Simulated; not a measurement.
# AlRu: two normal modes frozen in, part 2 of 2

A grid of calculations on AlRu (Pm-3m, No. 221; 4 atoms in the cell), to see where the energy is lowest and how it rises around there.

DFT PBE, scalar-relativistic, plane waves, PAW. The steps go on from the part before.

### Step 7. The run at (−0.065 Å, −0.075 Å)

input.yaml reads:

```yaml
crystal:
  lattice:
    - [3.0038895946, 0.0, 0.0]
    - [0.0, 3.0038895946, 0.0]
    - [0.0, 0.0, 6.0077791893]
  atoms:
    - { symbol: Al, position: [0.0, 0.0, -0.0124838143] }
    - { symbol: Al, position: [0.0, 0.0, 0.5124838143] }
    - { symbol: Ru, position: [0.4784279688, 0.5, 0.25] }
    - { symbol: Ru, position: [0.5215720312, 0.5, 0.75] }
basis:
  ecutwfc: 420
kpoints:
  mp_grid: { grid: [14, 14, 8] }
hamiltonian:
  xc: pbe
  pseudopotentials: { kind: paw, paw: { folder: soft_1 } }
scf:
  occupations: { method: gaussian, width: 0.15 }
output:
  forces: true
  stress: true
  eigenvalues: true
```

Launch:

```bash
dft run input.yaml --threads 2 --pin off --max-ram 4096MiB --backend cpu --events-out ev --progress --plain --runs-dir out
```

What it wrote, shortened:

```text
Warning: RAYON_NUM_THREADS=2 ignored (pool sized by the plan → 2); use --threads N
[...]
Pseudopotentials: kind: paw
Pseudopotential: Al, paw, valence charge 3, recommended cutoff 420 eV (normal), <dir>
Pseudopotential: Ru, paw, valence charge 16, recommended cutoff 420 eV (normal), <dir>
Functional definition: PBE
[...]
Crystal: 4 atoms, lattice volume = 54.210 Å³
[...]
  atom   1  Al     0.11043379    -0.00000000     0.81965378
  atom   2  Al     0.11043379     0.00000000    -0.81965378
  atom   3  Ru     0.47487990     0.00000000     0.00000000
  atom   4  Ru    -0.69574781     0.00000000     0.00000000
[...]
--- Stress (GPa, compression-positive) ---
        0.756334       0.000000       0.000000
        0.000000       0.934099       0.000000
        0.000000       0.000000       1.107381
  P = ⅓ Tr σ = 0.9326 GPa (9.326 kbar)
--- Band table (eV; the first three rows and the last of 320) ---
[... band rows left out ...]
[...]
```

It took 6.5 s on 2 threads of AMD EPYC 9R45 (Zen 5), shared host; peak memory 0.65 GiB.

That is 99 meV from the zero.

### Step 8. The run at (−0.065 Å, −0.015 Å)

input.yaml: that of step 7 with these lines changed.

```diff
@@ -6,4 +6,4 @@
   atoms:
-    - { symbol: Al, position: [0.0, 0.0, -0.0124838143] }
-    - { symbol: Al, position: [0.0, 0.0, 0.5124838143] }
+    - { symbol: Al, position: [0.0, 0.0, -0.0024967629] }
+    - { symbol: Al, position: [0.0, 0.0, 0.5024967629] }
     - { symbol: Ru, position: [0.4784279688, 0.5, 0.25] }
```

Launch:

```bash
dft run input.yaml --threads 2 --pin off --max-ram 4096MiB --backend cpu --events-out ev --progress --plain --runs-dir out
```

What it wrote, shortened:

```text
[...]
SCF converged after 8 iterations
Free energy (F): -12835.000082 eV
[...]
E sigma→0 (E₀):  -12834.979413 eV
Entropy (-TS):   -0.041339 eV (-10.335 meV/atom)
Fermi energy:    15.769601 eV
[...]
--- Forces (eV/Å), atoms counted from 1 ---
  atom   1  Al     0.02207443    -0.00000000     0.16165825
  atom   2  Al     0.02207443     0.00000000    -0.16165825
  atom   3  Ru     0.55709580     0.00000000     0.00000000
  atom   4  Ru    -0.60124583     0.00000000     0.00000000
[...]
--- Stress (GPa, compression-positive) ---
        0.350408       0.000000       0.000000
        0.000000       0.522990       0.000000
        0.000000       0.000000       0.332457
  P = ⅓ Tr σ = 0.4020 GPa (4.020 kbar)
--- Band table (eV; the first three rows and the last of 320) ---
[... band rows left out ...]
[...]
```

Wall time 6.3 s (2 threads of AMD EPYC 9R45 (Zen 5), shared host); peak memory 0.65 GiB.

Energy on the map's scale: 40 meV.

### Step 9. The run at (0.000 Å, −0.015 Å)

input.yaml: that of step 8 with these lines changed.

```diff
@@ -8,4 +8,4 @@
     - { symbol: Al, position: [0.0, 0.0, 0.5024967629] }
-    - { symbol: Ru, position: [0.4784279688, 0.5, 0.25] }
-    - { symbol: Ru, position: [0.5215720312, 0.5, 0.75] }
+    - { symbol: Ru, position: [0.5, 0.5, 0.25] }
+    - { symbol: Ru, position: [0.5, 0.5, 0.75] }
 basis:
```

Launch:

```bash
dft run input.yaml --threads 2 --pin off --max-ram 4096MiB --backend cpu --events-out ev --progress --plain --runs-dir out
```

What it wrote, shortened:

```text
Warning: RAYON_NUM_THREADS=2 ignored (pool sized by the plan → 2); use --threads N
[...]
[... 4 set-up lines as earlier in the session ...]
[...]
Crystal: 4 atoms, lattice volume = 54.210 Å³
[...]
  atom   1  Al     0.00000000     0.00000000     0.16060258
  atom   2  Al     0.00000000     0.00000000    -0.16060258
  atom   3  Ru     0.00000000    -0.00000000     0.00000000
  atom   4  Ru     0.00000000     0.00000000     0.00000000
[...]
--- Stress (GPa, compression-positive) ---
        0.119507       0.000000       0.000000
        0.000000       0.119507       0.000000
        0.000000       0.000000      -0.078422
  P = ⅓ Tr σ = 0.0535 GPa (0.535 kbar)
--- Band table (eV; the first three rows and the last of 180) ---
[... band rows left out ...]
[...]
```

It took 2.6 s on 2 threads of AMD EPYC 9R45 (Zen 5), shared host; peak memory 0.47 GiB.

On the map this point reads 2.4 meV.

### Step 10. Point (−0.065 Å, −0.045 Å)

input.yaml: that of step 9 with these lines changed.

```diff
@@ -6,6 +6,6 @@
   atoms:
-    - { symbol: Al, position: [0.0, 0.0, -0.0024967629] }
-    - { symbol: Al, position: [0.0, 0.0, 0.5024967629] }
-    - { symbol: Ru, position: [0.5, 0.5, 0.25] }
-    - { symbol: Ru, position: [0.5, 0.5, 0.75] }
+    - { symbol: Al, position: [0.0, 0.0, -0.0074902886] }
+    - { symbol: Al, position: [0.0, 0.0, 0.5074902886] }
+    - { symbol: Ru, position: [0.4784279688, 0.5, 0.25] }
+    - { symbol: Ru, position: [0.5215720312, 0.5, 0.75] }
 basis:
```

Launch:

```bash
dft run input.yaml --threads 2 --pin off --max-ram 4096MiB --backend cpu --events-out ev --progress --plain --runs-dir out
```

What it wrote, shortened:

```text
[...]
SCF converged after 8 iterations
Free energy (F): -12834.980650 eV
[...]
E sigma→0 (E₀):  -12834.959808 eV
Entropy (-TS):   -0.041685 eV (-10.421 meV/atom)
Fermi energy:    15.772130 eV
[...]
--- Forces (eV/Å), atoms counted from 1 ---
  atom   1  Al     0.06625531     0.00000000     0.48667445
  atom   2  Al     0.06625531     0.00000000    -0.48667445
  atom   3  Ru     0.51491777     0.00000000     0.00000000
  atom   4  Ru    -0.64742998     0.00000000     0.00000000
[...]
--- Stress (GPa, compression-positive) ---
        0.486326       0.000000       0.000000
        0.000000       0.661173       0.000000
        0.000000       0.000000       0.591953
  P = ⅓ Tr σ = 0.5798 GPa (5.798 kbar)
--- Band table (eV; the first three rows and the last of 320) ---
[... band rows left out ...]
[...]
```

It took 6.1 s on 2 threads of AMD EPYC 9R45 (Zen 5), shared host; peak memory 0.65 GiB.

On the map this point reads 60 meV.

### Step 11. Grid point (−0.065 Å, −0.030 Å)

input.yaml: that of step 10 with these lines changed.

```diff
@@ -6,4 +6,4 @@
   atoms:
-    - { symbol: Al, position: [0.0, 0.0, -0.0074902886] }
-    - { symbol: Al, position: [0.0, 0.0, 0.5074902886] }
+    - { symbol: Al, position: [0.0, 0.0, -0.0049935257] }
+    - { symbol: Al, position: [0.0, 0.0, 0.5049935257] }
     - { symbol: Ru, position: [0.4784279688, 0.5, 0.25] }
```

Launch:

```bash
dft run input.yaml --threads 2 --pin off --max-ram 4096MiB --backend cpu --events-out ev --progress --plain --runs-dir out
```

What it wrote, shortened:

```text
[...]
SCF converged after 8 iterations
Free energy (F): -12834.992803 eV
[...]
E sigma→0 (E₀):  -12834.972047 eV
Entropy (-TS):   -0.041512 eV (-10.378 meV/atom)
Fermi energy:    15.770561 eV
[...]
--- Forces (eV/Å), atoms counted from 1 ---
  atom   1  Al     0.04416026     0.00000000     0.32368786
  atom   2  Al     0.04416026     0.00000000    -0.32368786
  atom   3  Ru     0.53575219     0.00000000     0.00000000
  atom   4  Ru    -0.62407382     0.00000000     0.00000000
[...]
--- Stress (GPa, compression-positive) ---
        0.401403       0.000000       0.000000
        0.000000       0.574942       0.000000
        0.000000       0.000000       0.430164
  P = ⅓ Tr σ = 0.4688 GPa (4.688 kbar)
--- Band table (eV; the first three rows and the last of 320) ---
[... band rows left out ...]
[...]
```

It took 6.3 s on 2 threads of AMD EPYC 9R45 (Zen 5), shared host; peak memory 0.65 GiB.

Energy on the map's scale: 47 meV.

### Step 12. Point (0.000 Å, −0.060 Å)

input.yaml reads:

```yaml
crystal:
  lattice:
    - [3.0038895946, 0.0, 0.0]
    - [0.0, 3.0038895946, 0.0]
    - [0.0, 0.0, 6.0077791893]
  atoms:
    - { symbol: Al, position: [0.0, 0.0, -0.0099870515] }
    - { symbol: Al, position: [0.0, 0.0, 0.5099870515] }
    - { symbol: Ru, position: [0.5, 0.5, 0.25] }
    - { symbol: Ru, position: [0.5, 0.5, 0.75] }
basis:
  ecutwfc: 420
kpoints:
  mp_grid: { grid: [14, 14, 8] }
hamiltonian:
  xc: pbe
  pseudopotentials: { kind: paw, paw: { folder: soft_1 } }
scf:
  occupations: { method: gaussian, width: 0.15 }
output:
  forces: true
  stress: true
  eigenvalues: true
```

Launch:

```bash
dft run input.yaml --threads 2 --pin off --max-ram 4096MiB --backend cpu --events-out ev --progress --plain --runs-dir out
```

What it wrote, shortened:

```text
[...]
SCF converged after 8 iterations
Free energy (F): -12835.001567 eV
[...]
E sigma→0 (E₀):  -12834.980799 eV
Entropy (-TS):   -0.041535 eV (-10.384 meV/atom)
Fermi energy:    15.780736 eV
[...]
--- Forces (eV/Å), atoms counted from 1 ---
  atom   1  Al     0.00000000     0.00000000     0.64718846
  atom   2  Al     0.00000000     0.00000000    -0.64718846
  atom   3  Ru     0.00000000     0.00000000     0.00000000
  atom   4  Ru     0.00000000     0.00000000     0.00000000
[...]
--- Stress (GPa, compression-positive) ---
        0.371433       0.000000       0.000000
        0.000000       0.371433       0.000000
        0.000000       0.000000       0.411962
  P = ⅓ Tr σ = 0.3849 GPa (3.849 kbar)
--- Band table (eV; the first three rows and the last of 180) ---
[... band rows left out ...]
[...]
```

It took 2.5 s on 2 threads of AMD EPYC 9R45 (Zen 5), shared host; peak memory 0.47 GiB.

On the map this point reads 39 meV.

### Step 13. The run at (0.000 Å, −0.030 Å)

input.yaml: that of step 12 with these lines changed.

```diff
@@ -6,4 +6,4 @@
   atoms:
-    - { symbol: Al, position: [0.0, 0.0, -0.0099870515] }
-    - { symbol: Al, position: [0.0, 0.0, 0.5099870515] }
+    - { symbol: Al, position: [0.0, 0.0, -0.0049935257] }
+    - { symbol: Al, position: [0.0, 0.0, 0.5049935257] }
     - { symbol: Ru, position: [0.5, 0.5, 0.25] }
@@ -23 +23,5 @@
   eigenvalues: true
+  write_density: true
+  write_potential: true
+  elf: true
+  volumetric_format: npy
```

Launch:

```bash
dft run input.yaml --threads 2 --pin off --max-ram 4096MiB --backend cpu --events-out ev --progress --plain --runs-dir out
```

What it wrote:

```text
Warning: RAYON_NUM_THREADS=2 ignored (pool sized by the plan → 2); use --threads N
[... 9 set-up lines as earlier in the session ...]
Crystal: 4 atoms, lattice volume = 54.210 Å³
Basis set: ecut = 420 eV, 1013 PW (Γ), exchange–correlation on 48×48×90 points (8 copies of the dense FFT grid, shifted against one another)
Bands: 23, of which v1, the nominal top of the filled ones, is band 19 counted from 1 (18 counted from 0)
Symmetry: 16 space group operations
Space group: P4/mmm (ITA 123), of the structure as read, at distance tolerance 3.8e-5 Å
k-points: 180 of 1568
[... 8 set-up lines as earlier in the session ...]
SCF iter   1: F=—  HF=-12836.815796 eV  |F-HF|=—  |Δ(HF+E_count)|=         —  Δρ=1.10e-1  dr2=8.03e0  ethr=3.10e-3  ⟨swp⟩=5.3  Hψ=17001  notcnv=0
preconditioner: auto → Kerker (q_TF=auto, 2.571 Å⁻¹)  [metal: Δε(μ)=0.017 eV  Ē_g=6.020 eV  σ=0.150 eV  W_gap=0.06  n_scr=16 (ndim 8)  ℏωp=23.7 eV  f_vac=0.000  D(μ)=2.96/eV (n_scr^D=38)]
SCF iter   2: F=—  HF=-12835.287778 eV  |F-HF|=—  |Δ(HF+E_count)|=    1.53e0  Δρ=4.47e-2  dr2=1.21e0  ethr=3.10e-3  ⟨swp⟩=2.5  Hψ=8988  notcnv=0  defer=28
SCF iter   3: F=—  HF=-12835.036183 eV  |F-HF|=—  |Δ(HF+E_count)|=   2.52e-1  Δρ=9.78e-3  dr2=3.39e-2  ethr=3.10e-3  ⟨swp⟩=2.0  Hψ=6384  notcnv=0  defer=28
SCF iter   4: F=—  HF=-12835.031358 eV  |F-HF|=—  |Δ(HF+E_count)|=   4.83e-3  Δρ=1.84e-3  dr2=2.33e-3  ethr=8.93e-5  ⟨swp⟩=2.1  Hψ=7092  notcnv=0  defer=28
SCF iter   5: F=—  HF=-12835.030619 eV  |F-HF|=—  |Δ(HF+E_count)|=   7.38e-4  Δρ=5.26e-4  dr2=1.88e-4  ethr=6.13e-6  ⟨swp⟩=2.7  Hψ=7140  notcnv=0  defer=28
SCF iter   6: F=—  HF=-12835.030575 eV  |F-HF|=—  |Δ(HF+E_count)|=   4.44e-5  Δρ=9.04e-5  dr2=6.16e-6  ethr=4.94e-7  ⟨swp⟩=2.2  Hψ=5840  notcnv=0  defer=28
SCF iter   7: F=—  HF=-12835.030591 eV  |F-HF|=—  |Δ(HF+E_count)|=   1.64e-5  Δρ=1.21e-5  dr2=5.36e-8  ethr=2.63e-10  ⟨swp⟩=7.0  Hψ=27252  notcnv=0
SCF iter   8: F=-12835.030591 eV  HF=-12835.030591 eV  |F-HF|=3.18e-9  |Δ(HF+E_count)|=   5.15e-9  Δρ=2.69e-6  dr2=4.78e-9  ethr=1.41e-10  ⟨swp⟩=4.7  Hψ=22906  notcnv=0
the search or the solves at the SCF's close seem to have found levels that the self-consistency loop had missed (the run counts 1). By its estimate they hold under 1e-12 electrons; where the run keeps them, the occupations were computed again with them
SCF 1 converged in 8 iterations: F = -12835.030591 eV  dr2 = 4.78e-9
SCF converged after 8 iterations
Free energy (F): -12835.030591 eV
Harris-Foulkes:  -12835.030591 eV  (|F-HF|=3.18e-9)
Internal energy: -12834.989287 eV  (E = F + TS)
E sigma→0 (E₀):  -12835.009939 eV
Entropy (-TS):   -0.041305 eV (-10.326 meV/atom)
Fermi energy:    15.777046 eV
--- Per-component energies (eV) ---
  E_band       = -251.871395
  E_kinetic    = 975.052137
  E_local      = -3646.707876  (includes V_loc(G=0)·N_el)
  E_nonlocal   = 850.573760
  E_hartree    = 1322.916622
  E_xc         = -418.349762
  E_vxc        = -492.175578  (∫ρ·V_xc dr)
  E_paw        = -7945.306322  (= ΣΔE_a)
  E_vpaw       = -584.444272  (= ΣTr[D̂ρ^β])
  E_aug_tail   = 0.001327  (compensation charges beyond the density's cutoff)
  E_ewald      = -3973.169173
  E_smearing   = -0.041305  (= −TS)
  E_closure    = 0.000000  (closes the sum)
  Σ components = -12835.030591   (vs F -12835.030591, Δ=0.00e0)
--- Forces (eV/Å), atoms counted from 1 ---
  atom   1  Al     0.00000000     0.00000000     0.32155074
  atom   2  Al     0.00000000     0.00000000    -0.32155074
  atom   3  Ru     0.00000000     0.00000000     0.00000000
  atom   4  Ru     0.00000000    -0.00000000     0.00000000
  max |Σ_I F_I| component: 1.01e-28 eV/Å
--- Stress (GPa, compression-positive) ---
        0.170234       0.000000       0.000000
        0.000000       0.170234       0.000000
        0.000000       0.000000       0.020194
  P = ⅓ Tr σ = 0.1202 GPa (1.202 kbar)
--- Band table (eV; the first three rows and the last of 180) ---
  k-point 0: bands = ["-56.0229", "-56.0081", "-26.1738", "-25.9744", "-25.9716", "-25.9716", "-25.9518", "-25.9518", "6.1770", "10.0019", "10.3075", "12.2646", "12.2689", "13.0629", "14.1917", "14.1917", "15.9347", "15.9440", "15.9440", "16.2027", "18.0166", "21.7871", "21.7871"]
  k-point 1: bands = ["-56.0224", "-56.0086", "-26.1664", "-25.9821", "-25.9711", "-25.9711", "-25.9523", "-25.9523", "6.2508", "9.3517", "10.9375", "12.2903", "12.2952", "13.0284", "14.2422", "14.2422", "15.8505", "15.8505", "15.9431", "16.1936", "18.0163", "21.4157", "21.9370"]
  k-point 2: bands = ["-56.0208", "-56.0102", "-26.1450", "-26.0040", "-25.9696", "-25.9696", "-25.9538", "-25.9538", "6.4696", "8.6036", "11.6016", "12.3582", "12.3642", "12.9336", "14.3907", "14.3907", "15.6036", "15.6036", "15.9663", "16.1687", "18.0710", "20.5614", "22.3526"]
  k-point 179: bands = ["-55.9878", "-55.9854", "-26.1404", "-26.1404", "-26.1275", "-26.1275", "-26.0364", "-26.0327", "10.2776", "10.5360", "12.0796", "12.0796", "12.1526", "12.1526", "14.4205", "14.4478", "17.3033", "17.3428", "17.5382", "17.5382", "17.7458", "17.7458", "20.1837"]
```

Wall time 2.8 s (2 threads of AMD EPYC 9R45 (Zen 5), shared host); peak memory 0.48 GiB.

Density in a lattice plane of the grid's cell (edges 3.00 and 6.01 Å, at 0.000 of the third edge), which holds Al.

Values in e/Å³, 12 rows by 6 columns:
```
0.10 0.18 0.24 0.22 0.24 0.18
0.22 0.24 0.26 0.26 0.26 0.24
0.21 0.23 0.26 0.28 0.26 0.23
0.22 0.24 0.26 0.26 0.26 0.24
0.10 0.18 0.24 0.22 0.24 0.18
0.05 0.11 0.22 0.20 0.22 0.11
0.11 0.19 0.23 0.22 0.23 0.19
0.21 0.23 0.25 0.25 0.25 0.23
0.20 0.21 0.25 0.28 0.25 0.21
0.21 0.23 0.25 0.25 0.25 0.23
0.11 0.19 0.23 0.22 0.23 0.19
0.05 0.11 0.22 0.20 0.22 0.11
```
Columns run along the first of these edges and rows up along the second, over one cell in 6 and 12 even steps from the bottom left corner. Atoms in the plane (fractional): Al at (0.00, 1.00), Al at (0.00, 0.50).

ELF in the same plane.

Ten even steps from '0' (0.00) to '9' (0.72):
```
101466566410
114666566641
456665556665
566655555666
555555455555
666655555666
556665556665
124666566642
001466566410
710355555301
001466566410
124665556642
556665556665
566555455566
555554445555
566555455566
556665556665
124665556642
001466566410
910355555301
```
Columns run along the first of these edges and rows up along the second, over one cell in 12 and 20 even steps from the bottom left corner. Atoms in the plane (fractional): Al at (0.00, 1.00), Al at (0.00, 0.50).

Both are smooth fields of the valence electrons: close to the nuclei they are not physical.

Outside the cores ELF peaks at 0.51 on the Al–Ru line, 1.0 Å from Al; 0.51 beside Al, off the lines to its neighbours, 1.1 Å from Al; 0.47 on the Al–Al line, 1.2 Å from Al.

On the map this point reads 10 meV.

### Step 14. Grid point (−0.065 Å, −0.060 Å)

input.yaml reads:

```yaml
crystal:
  lattice:
    - [3.0038895946, 0.0, 0.0]
    - [0.0, 3.0038895946, 0.0]
    - [0.0, 0.0, 6.0077791893]
  atoms:
    - { symbol: Al, position: [0.0, 0.0, -0.0099870515] }
    - { symbol: Al, position: [0.0, 0.0, 0.5099870515] }
    - { symbol: Ru, position: [0.4784279688, 0.5, 0.25] }
    - { symbol: Ru, position: [0.5215720312, 0.5, 0.75] }
basis:
  ecutwfc: 420
kpoints:
  mp_grid: { grid: [14, 14, 8] }
hamiltonian:
  xc: pbe
  pseudopotentials: { kind: paw, paw: { folder: soft_1 } }
scf:
  occupations: { method: gaussian, width: 0.15 }
output:
  forces: true
  stress: true
  eigenvalues: true
```

Launch:

```bash
dft run input.yaml --threads 2 --pin off --max-ram 4096MiB --backend cpu --events-out ev --progress --plain --runs-dir out
```

What it wrote, shortened:

```text
[...]
SCF converged after 8 iterations
Free energy (F): -12834.963583 eV
[...]
E sigma→0 (E₀):  -12834.942707 eV
Entropy (-TS):   -0.041752 eV (-10.438 meV/atom)
Fermi energy:    15.774282 eV
[...]
--- Forces (eV/Å), atoms counted from 1 ---
  atom   1  Al     0.08835032    -0.00000000     0.65158882
  atom   2  Al     0.08835032     0.00000000    -0.65158882
  atom   3  Ru     0.49461915     0.00000000     0.00000000
  atom   4  Ru    -0.67132115     0.00000000     0.00000000
[...]
--- Stress (GPa, compression-positive) ---
        0.604866       0.000000       0.000000
        0.000000       0.781145       0.000000
        0.000000       0.000000       0.817376
  P = ⅓ Tr σ = 0.7345 GPa (7.345 kbar)
--- Band table (eV; the first three rows and the last of 320) ---
[... band rows left out ...]
[...]
```

Run time: 6.2 s. Hardware: 2 threads of AMD EPYC 9R45 (Zen 5), shared host; peak memory 0.65 GiB.

On the map this point reads 77 meV.

### Step 15. Energy over the grid

36 points were computed, 85 more follow by symmetry. Energies in meV, from the relaxed high-symmetry cell:

| amplitude of mode 12 (329 cm⁻¹), largest displacement (Å) ↓, amplitude of mode 4 (156 cm⁻¹), largest displacement (Å) → | −0.081 | −0.065 | −0.049 | −0.032 | −0.016 | 0.000 | 0.016 | 0.032 | 0.049 | 0.065 | 0.081 |
| --- | --- | --- | --- | --- | --- | --- | --- | --- | --- | --- | --- |
| 0.075 | 120 | 99 | 82 | 70 | 63 | 61 | 63 | 70 | 82 | 99 | 120 |
| 0.060 | 98 | 77 | 60 | 48 | 41 | 39 | 41 | 48 | 60 | 77 | 98 |
| 0.045 | 81 | 60 | 43 | 31 | 24 | 22 | 24 | 31 | 43 | 60 | 81 |
| 0.030 | 69 | 47 | 31 | 19 | 12 | 10 | 12 | 19 | 31 | 47 | 69 |
| 0.015 | 61 | 40 | 24 | 12 | 5 | 2 | 5 | 12 | 24 | 40 | 61 |
| 0.000 | 59 | 38 | 21 | 9 | 2 | 0 | 2 | 9 | 21 | 38 | 59 |
| −0.015 | 61 | 40 | 24 | 12 | 5 | 2 | 5 | 12 | 24 | 40 | 61 |
| −0.030 | 69 | 47 | 31 | 19 | 12 | 10 | 12 | 19 | 31 | 47 | 69 |
| −0.045 | 81 | 60 | 43 | 31 | 24 | 22 | 24 | 31 | 43 | 60 | 81 |
| −0.060 | 98 | 77 | 60 | 48 | 41 | 39 | 41 | 48 | 60 | 77 | 98 |
| −0.075 | 120 | 99 | 82 | 70 | 63 | 61 | 63 | 70 | 82 | 99 | 120 |

On the same grid, largest force on an atom (eV/Å):

```tsv
amplitude of mode 12 (329 cm⁻¹), largest displacement (Å) ↓, amplitude of mode 4 (156 cm⁻¹), largest displacement (Å) →	−0.081	−0.065	−0.049	−0.032	−0.016	0.000	0.016	0.032	0.049	0.065	0.081
0.075	0.86	0.83	0.82	0.82	0.81	0.81	0.81	0.82	0.82	0.83	0.86
0.060	0.83	0.67	0.65	0.65	0.65	0.65	0.65	0.65	0.65	0.67	0.83
0.045	0.81	0.65	0.49	0.48	0.48	0.48	0.48	0.48	0.49	0.65	0.81
0.030	0.78	0.62	0.47	0.32	0.32	0.32	0.32	0.32	0.47	0.62	0.78
0.015	0.75	0.60	0.45	0.30	0.16	0.16	0.16	0.30	0.45	0.60	0.75
0.000	0.72	0.58	0.44	0.29	0.15	0.00	0.15	0.29	0.44	0.58	0.72
−0.015	0.75	0.60	0.45	0.30	0.16	0.16	0.16	0.30	0.45	0.60	0.75
−0.030	0.78	0.62	0.47	0.32	0.32	0.32	0.32	0.32	0.47	0.62	0.78
−0.045	0.81	0.65	0.49	0.48	0.48	0.48	0.48	0.48	0.49	0.65	0.81
−0.060	0.83	0.67	0.65	0.65	0.65	0.65	0.65	0.65	0.65	0.67	0.83
−0.075	0.86	0.83	0.82	0.82	0.81	0.81	0.81	0.82	0.82	0.83	0.86
```

### Step 16. Outcome

This closing draws on all 2 parts. Changes of volume or cell count from the first structure of part 1.

| quantity | value |
| --- | --- |
| relaxed cell | a = 3.004 Å, b = 3.004 Å, c = 3.004 Å, α = 90.00°, β = 90.00°, γ = 90.00° |
| space group (0.01 Å) | Pm-3m (No. 221) |
| volume | 13.55 Å³/atom |
| lowest point | (0.000 Å, 0.000 Å), 0 meV |
| highest computed point | (−0.081 Å, −0.075 Å), 120 meV above the lowest |
| modes | 12 from 0 to 329 cm⁻¹ |
| largest force on an atom (eV/Å) | 0.00 at (0.000 Å, 0.000 Å) to 0.86 at (−0.081 Å, −0.075 Å); 0.00 at the lowest point |
| time for all points | 3.4 min on 2 threads, shared host |

In words: Relaxation raised the volume by 1.2 %. PBE usually gives cells somewhat too large. The cell is stable against its own zone-centre modes, which says nothing of other wave vectors. The lowest computed point is at (0.000 Å, 0.000 Å), which is the relaxed high-symmetry cell itself. No other kind of well shows on this grid. The highest computed point, (−0.081 Å, −0.075 Å), lies 120 meV above the lowest. Round the minimum the two coordinates are nearly uncoupled.
